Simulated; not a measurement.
# Sn3Te (Pm-3m): notebook

One crystal, Sn3Te, is run at these levels: LDA; tasks: single point, equation of state.

Everything below comes from runs of the program. Logs are shortened: lines on timing, memory, paths and dates and some standing lists are left out, and cuts for length are marked.

### Step 1. The crystal as given

Symmetry: Pm-3m, No. 221, cubic system. The conventional cell has a = 4.866 Å, b = 4.866 Å, c = 4.866 Å, α = 90.00°, β = 90.00°, γ = 90.00°. Te (site symmetry m-3m) has 12 Sn at 3.44 Å as nearest neighbours. Sn (site symmetry 4/mmm) is surrounded by 4 Te at 3.44 Å and 8 Sn at 3.44 Å.

The cell comes from a database or a generator and needn't be the stable form of this composition.

### Step 2. Single point, LDA, 27.07 Å³/atom (volume scaled by 0.94)

The input, input.yaml:

```yaml
crystal:
  lattice:
    - [4.7662957215, 0.0, 0.0]
    - [0.0, 4.7662957215, 0.0]
    - [0.0, 0.0, 4.7662957215]
  atoms:
    - { symbol: Te, position: [0.0, 0.0, 0.0] }
    - { symbol: Sn, position: [0.0, 0.5, 0.5] }
    - { symbol: Sn, position: [0.5, 0.0, 0.5] }
    - { symbol: Sn, position: [0.5, 0.5, 0.0] }
hamiltonian:
  xc: lda
  pseudopotentials: { kind: paw }
kpoints:
  mp_grid: { grid: [6, 6, 6] }
scf:
  occupations: { method: fermi_dirac, width: 0.05 }
output:
  forces: true
  stress: true
  eigenvalues: true
```

Potentials or basis: built-in PAW.

The run is started by

```bash
dft run input.yaml --threads 2 --pin off --max-ram 5632MiB --backend cpu --events-out ev --progress --plain --runs-dir out
```

Standard output:

```text
Warning: RAYON_NUM_THREADS=2 ignored (pool sized by the plan → 2); use --threads N
Engine: dft, x86_64-unknown-linux-gnu
Pseudopotentials: kind: paw
Pseudopotential: Te, paw, valence charge 16, recommended cutoff 420 eV (normal), Te.paw
Pseudopotential: Sn, paw, valence charge 14, recommended cutoff 420 eV (normal), Sn.paw
Functional definition: SPW92
  exchange = slater_x
  correlation = pw_c
Crystal: 4 atoms, lattice volume = 108.279 Å³
Basis set: ecut = 420 eV, 2103 PW (Γ)
Bands: 35, of which v1, the nominal top of the filled ones, is band 29 counted from 1 (28 counted from 0)
Symmetry: 48 space group operations
Space group: Pm-3m (ITA 221), of the structure as read, at distance tolerance 4.8e-5 Å
k-points: 20 of 216
Non-local potential: Te, projectors of the file, l = 0: 2, l = 1: 2, l = 2: 2, l = 3: 2
Non-local potential: Sn, projectors of the file, l = 0: 2, l = 1: 2, l = 2: 2, l = 3: 2
PAW form: soft (Blöchl's): semilocal exchange-correlation on the pseudo side does not see the compensation charge
PAW frozen core: Te, regenerated for the run's functional, and the local potential with it (the file was generated under x = pbe(κ = 0.804, μ = 0.2195149727645171), c = pbe(β = 0.06672455060314922))
PAW frozen core: Sn, regenerated for the run's functional, and the local potential with it (the file was generated under x = pbe(κ = 0.804, μ = 0.2195149727645171), c = pbe(β = 0.06672455060314922))
PAW one-centre angular grid: Te, 590 points (default); XC on 64 Gauss nodes
PAW one-centre angular grid: Sn, 590 points (default); XC on 64 Gauss nodes
Initial density: superposition of atomic densities (neutral atoms: chi_scale 0, normalization atom), corrected by the library's trained network
Initial wavefunctions: pseudopotential atomic-orbital guess
Functional: x = slater, c = lda
SCF iter   1: F=—  HF=-24465.550221 eV  |F-HF|=—  |Δ(HF+E_count)|=         —  Δρ=6.93e-3  dr2=2.68e-2  ethr=1.77e-3  ⟨swp⟩=7.9  Hψ=3336  notcnv=0  defer=1
preconditioner: auto → Kerker (q_TF=auto, 2.459 Å⁻¹)  [metal: Δε(μ)=0.047 eV  Ē_g=17.636 eV  σ=0.050 eV  W_gap=0.23  n_scr=26 (ndim 8)  ℏωp=24.7 eV  f_vac=0.000  D(μ)=3.08/eV (n_scr^D=18)]
SCF iter   2: F=—  HF=-24465.540952 eV  |F-HF|=—  |Δ(HF+E_count)|=   9.27e-3  Δρ=3.61e-3  dr2=8.59e-3  ethr=4.62e-5  ⟨swp⟩=2.4  Hψ=1231  notcnv=0  defer=6
SCF iter   3: F=—  HF=-24465.537908 eV  |F-HF|=—  |Δ(HF+E_count)|=   3.04e-3  Δρ=6.01e-4  dr2=6.92e-4  ethr=1.48e-5  ⟨swp⟩=2.1  Hψ=1264  notcnv=0  defer=6
SCF iter   4: F=—  HF=-24465.537698 eV  |F-HF|=—  |Δ(HF+E_count)|=   2.10e-4  Δρ=1.98e-4  dr2=9.80e-5  ethr=1.19e-6  ⟨swp⟩=2.0  Hψ=1268  notcnv=0  defer=6
SCF iter   5: F=—  HF=-24465.537649 eV  |F-HF|=—  |Δ(HF+E_count)|=   4.87e-5  Δρ=7.00e-5  dr2=8.94e-6  ethr=1.69e-7  ⟨swp⟩=2.0  Hψ=1247  notcnv=0  defer=6
SCF iter   6: F=—  HF=-24465.537647 eV  |F-HF|=—  |Δ(HF+E_count)|=   2.14e-6  Δρ=1.48e-5  dr2=3.06e-7  ethr=1.54e-8  ⟨swp⟩=2.0  Hψ=844  notcnv=0  defer=6
SCF iter   7: F=-24465.537647 eV  HF=-24465.537647 eV  |F-HF|=2.91e-8  |Δ(HF+E_count)|=   6.86e-9  Δρ=5.17e-6  dr2=3.34e-8  ethr=1.72e-10  ⟨swp⟩=8.2  Hψ=3202  notcnv=0
SCF 1 converged in 7 iterations: F = -24465.537647 eV  dr2 = 3.34e-8
SCF converged after 7 iterations
Free energy (F): -24465.537647 eV
Harris-Foulkes:  -24465.537647 eV  (|F-HF|=2.91e-8)
Internal energy: -24465.512201 eV  (E = F + TS)
E sigma→0 (E₀):  -24465.524924 eV
Entropy (-TS):   -0.025446 eV (-6.361 meV/atom)
Fermi energy:    10.995843 eV
--- Per-component energies (eV) ---
  E_band       = -467.909246
  E_kinetic    = 744.193915
  E_local      = -3488.865888  (includes V_loc(G=0)·N_el)
  E_nonlocal   = -390.436886
  E_hartree    = 2252.990467
  E_xc         = -1263.891204
  E_vxc        = -403.795845  (∫ρ·V_xc dr)
  E_paw        = -16486.678216  (= ΣΔE_a)
  E_vpaw       = -1434.999522  (= ΣTr[D̂ρ^β])
  E_aug_tail   = -0.000189  (compensation charges beyond the density's cutoff)
  E_ewald      = -5834.777555
  E_core_change = 1.953356  (= ΣΔE_core)
  E_smearing   = -0.025446  (= −TS)
  E_closure    = 0.000000  (closes the sum)
  Σ components = -24465.537647   (vs F -24465.537647, Δ=0.00e0)
--- Forces (eV/Å), atoms counted from 1 ---
  atom   1  Te    -0.00000000     0.00000000     0.00000000
  atom   2  Sn     0.00000000     0.00000000     0.00000000
  atom   3  Sn     0.00000000    -0.00000000     0.00000000
  atom   4  Sn    -0.00000000    -0.00000000     0.00000000
  max |Σ_I F_I| component: 3.08e-29 eV/Å
--- Stress (GPa, compression-positive) ---
       -0.727486       0.000000      -0.000000
        0.000000      -0.727486       0.000000
        0.000000       0.000000      -0.727486
  P = ⅓ Tr σ = -0.7275 GPa (-7.275 kbar)
--- Band table (eV; the first three rows and the last of 20) ---
  k-point 0: bands = ["-26.1572", "-26.1572", "-26.1572", "-26.1568", "-26.1568", "-10.5357", "-10.5357", "-10.5357", "-10.5001", "-10.5001", "-10.4936", "-10.4393", "-10.4393", "-10.4393", "-10.3697", "-10.3487", "-10.3487", "-10.3000", "-10.3000", "-10.3000", "-1.7698", "2.8573", "5.9049", "5.9049", "6.5571", "6.5571", "6.5571", "11.4375", "11.4375", "11.4375", "12.9602", "12.9602", "12.9602", "15.7479", "16.0026"]
  k-point 1: bands = ["-26.1572", "-26.1572", "-26.1572", "-26.1568", "-26.1568", "-10.5330", "-10.5222", "-10.5222", "-10.4992", "-10.4921", "-10.4843", "-10.4420", "-10.4393", "-10.4393", "-10.3769", "-10.3564", "-10.3485", "-10.3157", "-10.3157", "-10.3000", "-1.6402", "2.5696", "4.8650", "5.9883", "6.7464", "6.7464", "8.1857", "10.9781", "11.0231", "11.0231", "12.0955", "12.7196", "12.7196", "16.1291", "16.5149"]
  k-point 2: bands = ["-26.1572", "-26.1572", "-26.1572", "-26.1568", "-26.1566", "-10.5270", "-10.4975", "-10.4877", "-10.4877", "-10.4719", "-10.4607", "-10.4480", "-10.4365", "-10.4365", "-10.3954", "-10.3766", "-10.3574", "-10.3574", "-10.3482", "-10.3000", "-1.3147", "1.8084", "4.4185", "6.1785", "7.2709", "7.2709", "9.5212", "9.8901", "9.8901", "10.9991", "11.1480", "13.0306", "13.0306", "15.2231", "15.5912"]
  k-point 19: bands = ["-26.1574", "-26.1574", "-26.1574", "-26.1563", "-26.1563", "-10.5222", "-10.4986", "-10.4986", "-10.4986", "-10.4699", "-10.4699", "-10.4699", "-10.4249", "-10.4249", "-10.3669", "-10.3669", "-10.3669", "-10.3358", "-10.3358", "-10.3358", "-0.3252", "4.0299", "4.0299", "4.0299", "5.5130", "5.5130", "5.5130", "6.4178", "14.0602", "14.0602", "14.0602", "16.6225", "16.6225", "16.6225", "16.7243"]
```

Wall time 2.7 s (2 threads of AMD EPYC 7R43 (Zen 3), shared host); peak memory 0.43 GiB.

Results:

```yaml
Free_energy: -24465.5376 eV
Pressure: -0.7 GPa
Band_gap_on_the_k_mesh: none (metal or under the smearing width)
```

Caveat: the PAW data sets come from PBE, with cores solved anew for the run's functional, which leaves a small shift of forces and pressure.

### Step 3. Single point, LDA, 27.65 Å³/atom (volume scaled by 0.96)

Edit input.yaml of step 2 so:

```diff
@@ -2,5 +2,5 @@
   lattice:
-    - [4.7662957215, 0.0, 0.0]
-    - [0.0, 4.7662957215, 0.0]
-    - [0.0, 0.0, 4.7662957215]
+    - [4.7998622902, 0.0, 0.0]
+    - [0.0, 4.7998622902, 0.0]
+    - [0.0, 0.0, 4.7998622902]
   atoms:
```

Potentials or basis: built-in PAW.

The run is started by

```bash
dft run input.yaml --threads 2 --pin off --max-ram 5632MiB --backend cpu --events-out ev --progress --plain --runs-dir out
```

It took 3.9 s on 2 threads of AMD EPYC 7R43 (Zen 3), shared host; peak memory 0.43 GiB.

It converged, with:

| Item | Value |
| --- | --- |
| Free energy | -24465.5198 eV |
| Pressure | -1.7 GPa |
| Band gap on the k mesh | none (metal or under the smearing width) |

Caveat: the PAW data sets come from PBE, with cores solved anew for the run's functional, which leaves a small shift of forces and pressure.

### Step 4. Single point, LDA, 28.22 Å³/atom (volume scaled by 0.98)

Edit input.yaml of step 3 so:

```diff
@@ -2,5 +2,5 @@
   lattice:
-    - [4.7998622902, 0.0, 0.0]
-    - [0.0, 4.7998622902, 0.0]
-    - [0.0, 0.0, 4.7998622902]
+    - [4.8329658348, 0.0, 0.0]
+    - [0.0, 4.8329658348, 0.0]
+    - [0.0, 0.0, 4.8329658348]
   atoms:
```

The run is started by

```bash
dft run input.yaml --threads 2 --pin off --max-ram 5632MiB --backend cpu --events-out ev --progress --plain --runs-dir out
```

Wall time 3 s (2 threads of AMD EPYC 7R43 (Zen 3), shared host); peak memory 0.44 GiB.

The run converged. Its results:

```
Free energy            : -24465.4880 eV
Pressure               : -2.7 GPa
Band gap on the k mesh : none (metal or under the smearing width)
```

Caveat: the PAW data sets come from PBE, with cores solved anew for the run's functional, which leaves a small shift of forces and pressure.

### Step 5. Single point, LDA, 28.80 Å³/atom

Edit input.yaml of step 4 so:

```diff
@@ -2,5 +2,5 @@
   lattice:
-    - [4.8329658348, 0.0, 0.0]
-    - [0.0, 4.8329658348, 0.0]
-    - [0.0, 0.0, 4.8329658348]
+    - [4.865622, 0.0, 0.0]
+    - [0.0, 4.865622, 0.0]
+    - [0.0, 0.0, 4.865622]
   atoms:
@@ -21 +21,5 @@
   eigenvalues: true
+  write_density: true
+  write_potential: true
+  elf: true
+  volumetric_format: npy
```

The run is started by

```bash
dft run input.yaml --threads 2 --pin off --max-ram 5632MiB --backend cpu --events-out ev --progress --plain --runs-dir out
```

Wall time 3.8 s (2 threads of AMD EPYC 7R43 (Zen 3), shared host); peak memory 0.45 GiB.

It converged, with:

| Quantity | Value |
| --- | --- |
| Free energy | -24465.4438 eV |
| Pressure | -3.5 GPa |
| Band gap on the k mesh | none (metal or under the smearing width) |

Caveat: the PAW data sets come from PBE, with cores solved anew for the run's functional, which leaves a small shift of forces and pressure.

### Step 6. Single point, LDA, 29.37 Å³/atom (volume scaled by 1.02)

Edit input.yaml of step 5 so:

```diff
@@ -2,5 +2,5 @@
   lattice:
-    - [4.865622, 0.0, 0.0]
-    - [0.0, 4.865622, 0.0]
-    - [0.0, 0.0, 4.865622]
+    - [4.8978456013, 0.0, 0.0]
+    - [0.0, 4.8978456013, 0.0]
+    - [0.0, 0.0, 4.8978456013]
   atoms:
@@ -21,5 +21 @@
   eigenvalues: true
-  write_density: true
-  write_potential: true
-  elf: true
-  volumetric_format: npy
```

Potentials or basis: built-in PAW.

The run is started by

```bash
dft run input.yaml --threads 2 --pin off --max-ram 5632MiB --backend cpu --events-out ev --progress --plain --runs-dir out
```

It took 4.4 s on 2 threads of AMD EPYC 7R43 (Zen 3), shared host; peak memory 0.43 GiB.

Results (log left out):

| Item | Value |
| --- | --- |
| Free energy | -24465.3884 eV |
| Pressure | -4.2 GPa |
| Band gap on the k mesh | none (metal or under the smearing width) |

Caveat: the PAW data sets come from PBE, with cores solved anew for the run's functional, which leaves a small shift of forces and pressure.

### Step 7. Single point, LDA, 29.95 Å³/atom (volume scaled by 1.04)

Edit input.yaml of step 6 so:

```diff
@@ -2,5 +2,5 @@
   lattice:
-    - [4.8978456013, 0.0, 0.0]
-    - [0.0, 4.8978456013, 0.0]
-    - [0.0, 0.0, 4.8978456013]
+    - [4.9296506847, 0.0, 0.0]
+    - [0.0, 4.9296506847, 0.0]
+    - [0.0, 0.0, 4.9296506847]
   atoms:
```

The run is started by

```bash
dft run input.yaml --threads 2 --pin off --max-ram 5632MiB --backend cpu --events-out ev --progress --plain --runs-dir out
```

Run time: 4.1 s. Hardware: 2 threads of AMD EPYC 7R43 (Zen 3), shared host; peak memory 0.45 GiB.

Results (log left out):

* Free energy: -24465.3232 eV
* Pressure: -4.9 GPa
* Band gap on the k mesh: none (metal or under the smearing width)

Caveat: the PAW data sets come from PBE, with cores solved anew for the run's functional, which leaves a small shift of forces and pressure.

### Step 8. Single point, LDA, 30.53 Å³/atom (volume scaled by 1.06)

Edit input.yaml of step 7 so:

```diff
@@ -2,5 +2,5 @@
   lattice:
-    - [4.9296506847, 0.0, 0.0]
-    - [0.0, 4.9296506847, 0.0]
-    - [0.0, 0.0, 4.9296506847]
+    - [4.9610505803, 0.0, 0.0]
+    - [0.0, 4.9610505803, 0.0]
+    - [0.0, 0.0, 4.9610505803]
   atoms:
```

The run is started by

```bash
dft run input.yaml --threads 2 --pin off --max-ram 5632MiB --backend cpu --events-out ev --progress --plain --runs-dir out
```

It took 4.7 s on 2 threads of AMD EPYC 7R43 (Zen 3), shared host; peak memory 0.44 GiB.

The run converged. Its results:

```
Free energy            : -24465.2490 eV
Pressure               : -5.4 GPa
Band gap on the k mesh : none (metal or under the smearing width)
```

Caveat: the PAW data sets come from PBE, with cores solved anew for the run's functional, which leaves a small shift of forces and pressure.

### Step 9. Equation of state, LDA

Potentials or basis: built-in PAW.

No new run: the results of the series are fitted here.

What came out:

```yaml
Equilibrium_volume: "26.70 Å³/atom (rough: see the caveat)"
Bulk_modulus: 54 GPa (rough)
```

Energy against volume, from the lowest point:
```csv
volume (Å³/atom),energy (meV/atom)
27.070,0.00
27.646,4.47
28.222,12.41
28.798,23.47
29.373,37.30
29.949,53.62
30.525,72.15
```

Caveat: the minimum lies near or beyond the end of the volumes run.
